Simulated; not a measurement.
# ZrS2: under pressure, part 3 of 4

Aim: for ZrS2, put it under pressure.

DFT LDA, scalar-relativistic, plane waves, PAW. The steps go on from the part before.

### 4 Relaxing again at 40 GPa, on a finer mesh

At a set pressure the run lowers the enthalpy E + PV, so the energy alone may rise along the way.

Contents of input.yaml:

```yaml
crystal:
  lattice:
    - [3.1720660077, 0.0, 0.0]
    - [-1.5860330038, 2.7470897452, 0.0]
    - [0.0, 0.0, 5.0257693885]
  atoms:
    - { symbol: Zr, position: [0.0, 0.0, 0.0] }
    - { symbol: S, position: [0.3333333333, 0.6666666667, 0.3115643673] }
    - { symbol: S, position: [0.6666666667, 0.3333333333, 0.6884356327] }
basis:
  ecutwfc: 420
kpoints:
  mp_grid: { grid: [18, 18, 8] }
hamiltonian:
  xc: lda
scf:
  occupations: { method: fermi_dirac, width: 0.15 }
output:
  forces: true
  stress: true
  eigenvalues: true
relax:
  adjacent_minimum: "off"
  f_tol: 0.001
  max_steps: 60
  cell: { stress_tol: 0.02, p_target: 40.0 }
```

Launch:

```sh
dft run input.yaml --threads 1 --pin off --max-ram 3072MiB --backend cpu --events-out ev --progress --plain --runs-dir out
```

Log:

```text
Warning: RAYON_NUM_THREADS=1 ignored (pool sized by the plan → 1); use --threads N
Engine: dft, x86_64-unknown-linux-gnu
Pseudopotentials: kind: paw
Pseudopotential: Zr, paw, valence charge 12, recommended cutoff 420 eV (normal), Zr.paw
Pseudopotential: S, paw, valence charge 6, recommended cutoff 420 eV (normal), S.paw
Functional definition: SPW92
  exchange = slater_x
  correlation = pw_c
Crystal: 3 atoms, lattice volume = 43.794 Å³
Basis set: ecut = 420 eV, 857 PW (Γ)
Bands: 16, of which v1, the nominal top of the filled ones, is band 12 counted from 1 (11 counted from 0)
Symmetry: 12 space group operations
Space group: P-3m1 (ITA 164), of the structure as read, at distance tolerance 3.5e-5 Å
k-points: 266 of 2592
Non-local potential: Zr, projectors of the file, l = 0: 3, l = 1: 2, l = 2: 2, l = 3: 2
Non-local potential: S, projectors of the file, l = 0: 2, l = 1: 2, l = 2: 2
PAW form: soft (Blöchl's): semilocal exchange-correlation on the pseudo side does not see the compensation charge
PAW frozen core: Zr, regenerated for the run's functional, and the local potential with it (the file was generated under x = pbe(κ = 0.804, μ = 0.2195149727645171), c = pbe(β = 0.06672455060314922))
PAW frozen core: S, regenerated for the run's functional, and the local potential with it (the file was generated under x = pbe(κ = 0.804, μ = 0.2195149727645171), c = pbe(β = 0.06672455060314922))
PAW one-centre angular grid: Zr, 590 points (default); XC on 64 Gauss nodes
PAW one-centre angular grid: S, 110 points (default); XC on 64 Gauss nodes
Initial density: superposition of atomic densities (neutral atoms: chi_scale 0, normalization atom), corrected by the library's trained network
Initial wavefunctions: pseudopotential atomic-orbital guess
Functional: x = slater, c = lda
SCF iter   1: F=—  HF=-5819.598898 eV  |F-HF|=—  |Δ(HF+E_count)|=         —  Δρ=7.57e-3  dr2=2.63e-2  ethr=1.77e-3  ⟨swp⟩=5.0  Hψ=23481  notcnv=0
preconditioner: auto → none  [metal: Δε(μ)=0.022 eV  Ē_g=9.391 eV  σ=0.150 eV  W_gap=0.04  n_scr=8 (ndim 8)  ℏωp=22.4 eV  f_vac=0.000  D(μ)=0.79/eV (n_scr^D=2)  sad-step TF]
SCF iter   2: F=—  HF=-5819.595716 eV  |F-HF|=—  |Δ(HF+E_count)|=   3.18e-3  Δρ=5.01e-3  dr2=1.63e-2  ethr=1.10e-4  ⟨swp⟩=1.0  Hψ=6384  notcnv=0
SCF iter   3: F=—  HF=-5819.592888 eV  |F-HF|=—  |Δ(HF+E_count)|=   2.83e-3  Δρ=7.94e-4  dr2=4.12e-4  ethr=6.78e-5  ⟨swp⟩=2.1  Hψ=5508  notcnv=0
SCF iter   4: F=—  HF=-5819.592810 eV  |F-HF|=—  |Δ(HF+E_count)|=   7.77e-5  Δρ=2.09e-4  dr2=4.25e-5  ethr=1.72e-6  ⟨swp⟩=2.0  Hψ=5886  notcnv=0
SCF iter   5: F=—  HF=-5819.592803 eV  |F-HF|=—  |Δ(HF+E_count)|=   7.62e-6  Δρ=6.31e-5  dr2=1.88e-6  ethr=1.77e-7  ⟨swp⟩=2.0  Hψ=5882  notcnv=0
SCF iter   6: F=-5819.592802 eV  HF=-5819.592802 eV  |F-HF|=4.73e-8  |Δ(HF+E_count)|=   5.00e-7  Δρ=1.51e-5  dr2=8.91e-8  ethr=4.17e-10  ⟨swp⟩=3.4  Hψ=18494  notcnv=0
SCF 1 converged in 6 iterations: F = -5819.592802 eV  dr2 = 8.91e-8
relax step   1: F+E_penalty+E_count = -5819.59280223 eV  Δ(F+E_penalty+E_count) = +0.000e0 eV  max|allowed force component| = 1.347e-1 eV/Å  Δτ_max = 0.0000 Å  P = +39.691 GPa  Ω = 43.794 Å³  (6 SCF iters, dr2 threshold 1.00e-7 eV, accepted)
Crystal: 3 atoms, lattice volume = 43.424 Å³
Basis set: ecut = 420 eV, 845 PW (Γ)
Initial density: handed on by an earlier stage of this run
Initial wavefunctions: those handed on with the density
iter 1 solved again at ethr=5.16e-5 eV; its pass at ethr=3.10e-3 eV (dr2=1.24e-2 eV) is discarded
SCF iter   1: F=—  HF=-5819.505115 eV  |F-HF|=—  |Δ(HF+E_count)|=         —  Δρ=2.91e-3  dr2=1.32e-2  ethr=5.16e-5  ⟨swp⟩=1.1  Hψ=28630  notcnv=0
preconditioner: auto → none  [metal: Δε(μ)=0.027 eV  Ē_g=9.424 eV  σ=0.150 eV  W_gap=0.04  n_scr=8 (ndim 8)  ℏωp=22.5 eV  f_vac=0.000  D(μ)=0.83/eV (n_scr^D=2)]
SCF iter   2: F=—  HF=-5819.503041 eV  |F-HF|=—  |Δ(HF+E_count)|=   2.07e-3  Δρ=1.06e-3  dr2=5.73e-4  ethr=5.16e-5  ⟨swp⟩=2.0  Hψ=5537  notcnv=0
SCF iter   3: F=—  HF=-5819.502867 eV  |F-HF|=—  |Δ(HF+E_count)|=   1.75e-4  Δρ=4.42e-4  dr2=1.75e-4  ethr=2.39e-6  ⟨swp⟩=2.0  Hψ=6215  notcnv=0
SCF iter   4: F=—  HF=-5819.502836 eV  |F-HF|=—  |Δ(HF+E_count)|=   3.01e-5  Δρ=1.20e-4  dr2=2.70e-6  ethr=7.28e-7  ⟨swp⟩=2.3  Hψ=5349  notcnv=0
iter 5 did not close the SCF: its close was put off for the readings that it lacked (scf_convergence_deferred on its scf_iter line)
SCF iter   5: F=-5819.502836 eV  HF=-5819.502836 eV  |F-HF|=3.39e-9  |Δ(HF+E_count)|=   2.67e-7  Δρ=9.92e-6  dr2=2.11e-8  ethr=1.12e-8  ⟨swp⟩=2.4  Hψ=7183  notcnv=0
SCF iter   6: F=-5819.502836 eV  HF=-5819.502836 eV  |F-HF|=1.56e-10  |Δ(HF+E_count)|=   3.72e-9  Δρ=2.21e-6  dr2=5.90e-10  ethr=8.80e-11  ⟨swp⟩=2.0  Hψ=13443  notcnv=0
SCF 2 converged in 6 iterations: F = -5819.502836 eV  dr2 = 5.90e-10
relax step   2: F+E_penalty+E_count = -5819.50283623 eV  Δ(F+E_penalty+E_count) = +8.997e-2 eV  max|allowed force component| = 1.180e-1 eV/Å  Δτ_max = 0.0074 Å  P = +40.356 GPa  Ω = 43.424 Å³  energy of the carried Pulay correction = +9.255e-5 eV  (6 SCF iters, dr2 threshold 3.00e-7 eV, accepted)
Crystal: 3 atoms, lattice volume = 43.483 Å³
iter 1 solved again at ethr=9.14e-7 eV; its pass at ethr=3.10e-3 eV (dr2=2.19e-4 eV) is discarded
SCF iter   1: F=—  HF=-5819.517104 eV  |F-HF|=—  |Δ(HF+E_count)|=         —  Δρ=7.28e-4  dr2=2.15e-4  ethr=9.14e-7  ⟨swp⟩=2.5  Hψ=28541  notcnv=0
preconditioner: auto → none  [metal: Δε(μ)=0.023 eV  Ē_g=9.444 eV  σ=0.150 eV  W_gap=0.04  n_scr=8 (ndim 8)  ℏωp=22.5 eV  f_vac=0.000  D(μ)=0.84/eV (n_scr^D=2)]
SCF iter   2: F=—  HF=-5819.517047 eV  |F-HF|=—  |Δ(HF+E_count)|=   5.69e-5  Δρ=2.78e-4  dr2=2.30e-5  ethr=8.97e-7  ⟨swp⟩=2.3  Hψ=6387  notcnv=0
SCF iter   3: F=—  HF=-5819.517042 eV  |F-HF|=—  |Δ(HF+E_count)|=   5.04e-6  Δρ=8.37e-5  dr2=4.92e-6  ethr=9.56e-8  ⟨swp⟩=2.4  Hψ=6424  notcnv=0
iter 4 did not close the SCF: its close was put off for the readings that it lacked (scf_convergence_deferred on its scf_iter line)
SCF iter   4: F=-5819.517041 eV  HF=-5819.517041 eV  |F-HF|=2.18e-8  |Δ(HF+E_count)|=   1.00e-6  Δρ=2.11e-5  dr2=1.04e-7  ethr=2.05e-8  ⟨swp⟩=2.0  Hψ=5884  notcnv=0
iter 5 did not close the SCF: its close was put off for the readings that it lacked (scf_convergence_deferred on its scf_iter line)
SCF iter   5: F=-5819.517041 eV  HF=-5819.517041 eV  |F-HF|=9.14e-10  |Δ(HF+E_count)|=   6.64e-9  Δρ=3.60e-6  dr2=2.97e-9  ethr=4.33e-10  ⟨swp⟩=2.6  Hψ=6554  notcnv=0
SCF iter   6: F=-5819.517041 eV  HF=-5819.517041 eV  |F-HF|=1.18e-11  |Δ(HF+E_count)|=  1.08e-10  Δρ=3.12e-7  dr2=2.93e-11  ethr=1.24e-11  ⟨swp⟩=1.8  Hψ=12213  notcnv=0
SCF 3 converged in 6 iterations: F = -5819.517041 eV  dr2 = 2.93e-11
relax step   3: F+E_penalty+E_count = -5819.51704064 eV  Δ(F+E_penalty+E_count) = -1.420e-2 eV  max|allowed force component| = 1.987e-1 eV/Å  Δτ_max = 0.0118 Å  P = +38.968 GPa  Ω = 43.483 Å³  energy of the carried Pulay correction = +7.764e-5 eV  (6 SCF iters, dr2 threshold 3.00e-7 eV, rejected (line search))
Crystal: 3 atoms, lattice volume = 43.432 Å³
iter 1 solved again at ethr=4.20e-7 eV; its pass at ethr=3.10e-3 eV (dr2=1.01e-4 eV) is discarded
SCF iter   1: F=—  HF=-5819.505714 eV  |F-HF|=—  |Δ(HF+E_count)|=         —  Δρ=4.84e-4  dr2=1.07e-4  ethr=4.20e-7  ⟨swp⟩=2.4  Hψ=28399  notcnv=0
preconditioner: auto → none  [metal: Δε(μ)=0.001 eV  Ē_g=9.450 eV  σ=0.150 eV  W_gap=0.00  n_scr=8 (ndim 8)  ℏωp=22.5 eV  f_vac=0.000  D(μ)=0.83/eV (n_scr^D=2)]
SCF iter   2: F=—  HF=-5819.505687 eV  |F-HF|=—  |Δ(HF+E_count)|=   2.66e-5  Δρ=1.85e-4  dr2=1.08e-5  ethr=4.20e-7  ⟨swp⟩=2.5  Hψ=6159  notcnv=0
SCF iter   3: F=—  HF=-5819.505685 eV  |F-HF|=—  |Δ(HF+E_count)|=   1.80e-6  Δρ=6.74e-5  dr2=2.81e-6  ethr=4.51e-8  ⟨swp⟩=2.1  Hψ=5995  notcnv=0
SCF iter   4: F=—  HF=-5819.505683 eV  |F-HF|=—  |Δ(HF+E_count)|=   1.67e-6  Δρ=1.45e-5  dr2=4.26e-8  ethr=1.17e-8  ⟨swp⟩=2.0  Hψ=5929  notcnv=0
SCF iter   5: F=—  HF=-5819.505683 eV  |F-HF|=—  |Δ(HF+E_count)|=   2.69e-9  Δρ=2.15e-6  dr2=1.06e-9  ethr=1.77e-10  ⟨swp⟩=2.4  Hψ=6572  notcnv=0
SCF iter   6: F=—  HF=-5819.505683 eV  |F-HF|=—  |Δ(HF+E_count)|=  8.19e-11  Δρ=1.91e-7  dr2=1.13e-11  ethr=4.43e-12  ⟨swp⟩=2.6  Hψ=6976  notcnv=0
SCF iter   7: F=-5819.505683 eV  HF=-5819.505683 eV  |F-HF|=2.73e-12  |Δ(HF+E_count)|=  9.09e-13  Δρ=3.84e-8  dr2=4.58e-13  ethr=1.00e-12  ⟨swp⟩=5.2  Hψ=16901  notcnv=0
SCF 4 converged in 7 iterations: F = -5819.505683 eV  dr2 = 4.58e-13
relax step   4: F+E_penalty+E_count = -5819.50568346 eV  Δ(F+E_penalty+E_count) = -2.847e-3 eV  max|allowed force component| = 2.037e-2 eV/Å  Δτ_max = 0.0037 Å  P = +40.007 GPa  Ω = 43.432 Å³  energy of the carried Pulay correction = +9.058e-5 eV  (7 SCF iters, accepted)
Crystal: 3 atoms, lattice volume = 43.446 Å³
iter 1 solved again at ethr=3.03e-7 eV; its pass at ethr=3.10e-3 eV (dr2=7.26e-5 eV) is discarded
SCF iter   1: F=—  HF=-5819.509382 eV  |F-HF|=—  |Δ(HF+E_count)|=         —  Δρ=2.69e-4  dr2=6.35e-5  ethr=3.03e-7  ⟨swp⟩=2.1  Hψ=27713  notcnv=0
preconditioner: auto → none  [metal: Δε(μ)=0.005 eV  Ē_g=9.454 eV  σ=0.150 eV  W_gap=0.01  n_scr=8 (ndim 8)  ℏωp=22.5 eV  f_vac=0.000  D(μ)=0.82/eV (n_scr^D=2)]
SCF iter   2: F=—  HF=-5819.509370 eV  |F-HF|=—  |Δ(HF+E_count)|=   1.18e-5  Δρ=8.85e-5  dr2=3.40e-6  ethr=2.65e-7  ⟨swp⟩=2.5  Hψ=5707  notcnv=0
SCF iter   3: F=—  HF=-5819.509369 eV  |F-HF|=—  |Δ(HF+E_count)|=   8.71e-7  Δρ=3.33e-5  dr2=9.62e-7  ethr=1.42e-8  ⟨swp⟩=2.0  Hψ=6022  notcnv=0
iter 4 did not close the SCF: its close was put off for the readings that it lacked (scf_convergence_deferred on its scf_iter line)
SCF iter   4: F=-5819.509369 eV  HF=-5819.509369 eV  |F-HF|=5.68e-9  |Δ(HF+E_count)|=   1.54e-7  Δρ=1.03e-5  dr2=2.62e-8  ethr=4.01e-9  ⟨swp⟩=2.2  Hψ=5608  notcnv=0
iter 5 did not close the SCF: its close was put off for the readings that it lacked (scf_convergence_deferred on its scf_iter line)
SCF iter   5: F=-5819.509369 eV  HF=-5819.509369 eV  |F-HF|=1.53e-10  |Δ(HF+E_count)|=   2.74e-9  Δρ=1.34e-6  dr2=4.08e-10  ethr=1.09e-10  ⟨swp⟩=2.4  Hψ=7003  notcnv=0
SCF iter   6: F=-5819.509369 eV  HF=-5819.509369 eV  |F-HF|=1.46e-11  |Δ(HF+E_count)|=  3.82e-11  Δρ=1.92e-7  dr2=1.77e-11  ethr=1.70e-12  ⟨swp⟩=1.0  Hψ=11981  notcnv=0
SCF 5 converged in 6 iterations: F = -5819.509369 eV  dr2 = 1.77e-11
relax step   5: F+E_penalty+E_count = -5819.50936915 eV  Δ(F+E_penalty+E_count) = -3.686e-3 eV  max|allowed force component| = 5.011e-6 eV/Å  Δτ_max = 0.0004 Å  P = +40.009 GPa  Ω = 43.446 Å³  energy of the carried Pulay correction = +8.702e-5 eV  (6 SCF iters, dr2 threshold 3.00e-7 eV, accepted)
Initial wavefunctions: pseudopotential atomic-orbital guess (no wavefunctions were taken with the density)
iter 1 solved again at ethr=9.21e-8 eV; its pass at ethr=3.10e-3 eV (dr2=2.21e-5 eV) is discarded
SCF iter   1: F=—  HF=-5819.509290 eV  |F-HF|=—  |Δ(HF+E_count)|=         —  Δρ=1.17e-5  dr2=5.82e-9  ethr=9.21e-8  ⟨swp⟩=3.1  Hψ=35839  notcnv=0
eigensolver tolerance schedule: the retry pair's looser diagonalisation over-reported the residual by 3799.59 of it (diagonalisation noise at 0.13 of the residual, at the tolerance the schedule requests for it); recorded, not acted on — ethr = c·dr2/N_el stays at c = 1.0e-1
preconditioner: auto → none  [metal: Δε(μ)=0.006 eV  Ē_g=9.452 eV  σ=0.150 eV  W_gap=0.01  n_scr=8 (ndim 8)  ℏωp=22.5 eV  f_vac=0.000  D(μ)=0.82/eV (n_scr^D=2)]
SCF iter   2: F=—  HF=-5819.509290 eV  |F-HF|=—  |Δ(HF+E_count)|=   2.34e-7  Δρ=5.88e-6  dr2=1.45e-9  ethr=2.42e-11  ⟨swp⟩=2.6  Hψ=7420  notcnv=0
SCF iter   3: F=—  HF=-5819.509290 eV  |F-HF|=—  |Δ(HF+E_count)|=   2.80e-9  Δρ=4.07e-7  dr2=1.87e-10  ethr=6.05e-12  ⟨swp⟩=2.2  Hψ=6265  notcnv=0
iter 4 did not close the SCF: its close was put off for the readings that it lacked (scf_convergence_deferred on its scf_iter line)
SCF iter   4: F=-5819.509290 eV  HF=-5819.509290 eV  |F-HF|=9.09e-13  |Δ(HF+E_count)|=  4.18e-11  Δρ=1.02e-7  dr2=2.75e-12  ethr=1.00e-12  ⟨swp⟩=2.2  Hψ=5788  notcnv=0
iter 5 did not close the SCF: its close was put off for the readings that it lacked (scf_convergence_deferred on its scf_iter line)
SCF iter   5: F=-5819.509290 eV  HF=-5819.509290 eV  |F-HF|=3.64e-12  |Δ(HF+E_count)|=  1.82e-12  Δρ=5.19e-8  dr2=5.59e-13  ethr=1.00e-12  ⟨swp⟩=1.0  Hψ=4256  notcnv=0
iter 6 did not close the SCF: its close was put off for the readings that it lacked (scf_convergence_deferred on its scf_iter line)
SCF iter   6: F=-5819.509290 eV  HF=-5819.509290 eV  |F-HF|=9.09e-13  |Δ(HF+E_count)|=  2.73e-12  Δρ=9.26e-9  dr2=4.46e-14  ethr=1.00e-12  ⟨swp⟩=1.0  Hψ=4256  notcnv=0
iter 7 did not close the SCF: its close was put off for the readings that it lacked (scf_convergence_deferred on its scf_iter line)
SCF iter   7: F=-5819.509290 eV  HF=-5819.509290 eV  |F-HF|=9.09e-13  |Δ(HF+E_count)|=  1.82e-12  Δρ=2.47e-9  dr2=1.98e-15  ethr=1.00e-12  ⟨swp⟩=1.0  Hψ=4256  notcnv=0
SCF iter   8: F=-5819.509290 eV  HF=-5819.509290 eV  |F-HF|=9.09e-13  |Δ(HF+E_count)|=    0.00e0  Δρ=4.09e-10  dr2=1.04e-16  ethr=1.00e-12  ⟨swp⟩=2.0  Hψ=12102  notcnv=0
SCF 6 converged in 8 iterations: F = -5819.509290 eV  dr2 = 1.04e-16
relax step   6: F+E_penalty+E_count = -5819.50929007 eV  Δ(F+E_penalty+E_count) = +7.908e-5 eV  max|allowed force component| = 7.387e-5 eV/Å  Δτ_max = 0.0000 Å  P = +40.007 GPa  Ω = 43.446 Å³  stress off target by 1.48e-2 GPa  SCF on the basis re-selected at this cell (its energy is not comparable with the rows above)  (8 SCF iters)
basis re-selected at this cell: Δ(F+E_penalty+E_count) = +7.908e-5 eV, ΔP = -0.001 GPa vs the last step (what re-selecting the basis moved, of the pressure what is left beyond the Pulay correction that the steps carried, after the strain that the cell walked since its last selection, with what the two solves' SCF thresholds leave and, on support functions, any second-order correction that the steps lacked; it is no measure of the basis error at this ecutwfc). This SCF's stress stands 1.48e-2 GPa from its target on what of the cell is left free (relax.cell.stress_tol is 2.00e-2 GPa) and its largest allowed force component is 7.39e-5 eV/Å (relax.f_tol is 1.00e-3 eV/Å): within both
SCF converged after 8 iterations
Free energy (F): -5819.509290 eV
Harris-Foulkes:  -5819.509290 eV  (|F-HF|=9.09e-13)
Internal energy: -5819.447481 eV  (E = F + TS)
E sigma→0 (E₀):  -5819.478385 eV
Entropy (-TS):   -0.061809 eV (-20.603 meV/atom)
Fermi energy:    14.356626 eV
--- Per-component energies (eV) ---
  E_band       = -1.824963
  E_kinetic    = 571.352007
  E_local      = -769.130259  (includes V_loc(G=0)·N_el)
  E_nonlocal   = 143.292172
  E_hartree    = 263.227411
  E_xc         = -362.609074
  E_vxc        = -378.542038  (∫ρ·V_xc dr)
  E_paw        = -3987.557513  (= ΣΔE_a)
  E_vpaw       = -95.251690  (= ΣTr[D̂ρ^β])
  E_aug_tail   = 0.000024  (compensation charges beyond the density's cutoff)
  E_ewald      = -1678.699045
  E_core_change = 0.676796  (= ΣΔE_core)
  E_smearing   = -0.061809  (= −TS)
  E_closure    = 0.000000  (closes the sum)
  Σ components = -5819.509290   (vs F -5819.509290, Δ=0.00e0)
--- Forces (eV/Å), atoms counted from 1 ---
  atom   1  Zr     0.00000000     0.00000000     0.00000000
  atom   2  S     -0.00000000    -0.00000000     0.00007387
  atom   3  S      0.00000000     0.00000000    -0.00007387
  max |Σ_I F_I| component: 3.70e-17 eV/Å
--- Stress (GPa, compression-positive) ---
       40.003785       0.000000       0.000000
        0.000000      40.003785       0.000000
        0.000000       0.000000      40.014758
  P = ⅓ Tr σ = 40.0074 GPa (400.074 kbar)
--- Band table (eV; the first three rows and the last of 266) ---
  k-point 0: bands = ["-33.5135", "-12.0705", "-11.3192", "-11.3192", "-1.5864", "2.9297", "7.2633", "11.5534", "11.5534", "14.9124", "14.9124", "15.0821", "15.6549", "16.3360", "16.3360", "18.0836"]
  k-point 1: bands = ["-33.5134", "-12.0751", "-11.3192", "-11.3192", "-1.4883", "2.6598", "7.5917", "11.6016", "11.6016", "14.2574", "14.6831", "14.6831", "16.2150", "16.2869", "16.2869", "18.4286"]
  k-point 2: bands = ["-33.5134", "-12.0862", "-11.3190", "-11.3190", "-1.2133", "2.0445", "8.3989", "11.7345", "11.7345", "13.0807", "14.2101", "14.2101", "16.1719", "16.1719", "16.6470", "19.2351"]
  k-point 265: bands = ["-33.3548", "-12.1146", "-12.1146", "-11.7204", "1.7501", "1.7501", "8.7353", "8.7353", "9.3387", "10.7268", "11.8940", "11.8940", "16.5843", "16.5843", "18.4166", "22.7980"]
--- Relaxed structure (5 steps of the walk, 4 accepted, 1 SCFs on fresh bases) ---
  F+E_penalty+E_count = -5819.50929007 eV   max|allowed force component| = 7.387e-5 eV/Å   (the final SCF, on the basis selected at the relaxed cell)
  cell:  # Å, volume = 43.4457 Å³
    - [3.1519587736390533, -2.8684614514828954e-11, -1.3756455593574744e-19]
    - [-1.5759793867946854, 2.729676369667008, 2.315228949691112e-19]
    - [-2.179550275660225e-19, 2.9773210454175e-19, 5.049581763439415]
  atoms:
    - { symbol: Zr, position: [-4.271830390725286e-35, 5.62324660944756e-35, 5.752762551959417e-20] }
    - { symbol: S, position: [0.33333333333333326, 0.6666666666666665, 0.31386114932900167] }
    - { symbol: S, position: [0.6666666666666666, 0.33333333333333326, 0.686138850670998] }
```

Wall time 2.3 min (1 thread of Intel Xeon at 2.50GHz (Skylake/Cascade Lake), shared host); peak memory 0.5 GiB.

Step by step:

```
step  E - E(step 1) (eV/cell)  largest force component (eV/Å)  pressure (GPa)  volume (Å³)
   1                   0.0000                          0.1347           39.69        43.79
   2                   0.0900                          0.1180           40.36        43.42
   3                   0.0758                          0.1987           38.97        43.48
   4                   0.0871                          0.0204           40.01        43.43
   5                   0.0834                          0.0000           40.01        43.45
   6                   0.0835                          0.0001           40.01        43.45
```

Step 1 is the start. Step 6 repeats the geometry before it on a plane-wave basis chosen anew for that cell, so its energy need not be comparable with the rows above. Step 3 was tried and not accepted.

«Before» is this run's own start.

|  | before | after | change |
| --- | --- | --- | --- |
| a (Å) | 3.172 | 3.152 | -0.6 % |
| b (Å) | 3.172 | 3.152 | -0.6 % |
| c (Å) | 5.026 | 5.050 | +0.5 % |
| volume (Å³/atom) | 14.60 | 14.48 | -0.8 % |
| shortest distance (Å) | 2.410 | 2.413 | +0.2 % |
| space group (0.01 Å) | P-3m1 | P-3m1 | same |

The run keeps the 12 symmetry operations of the start, so it could not have lowered the symmetry.

(Continued in part 4 of 4.)
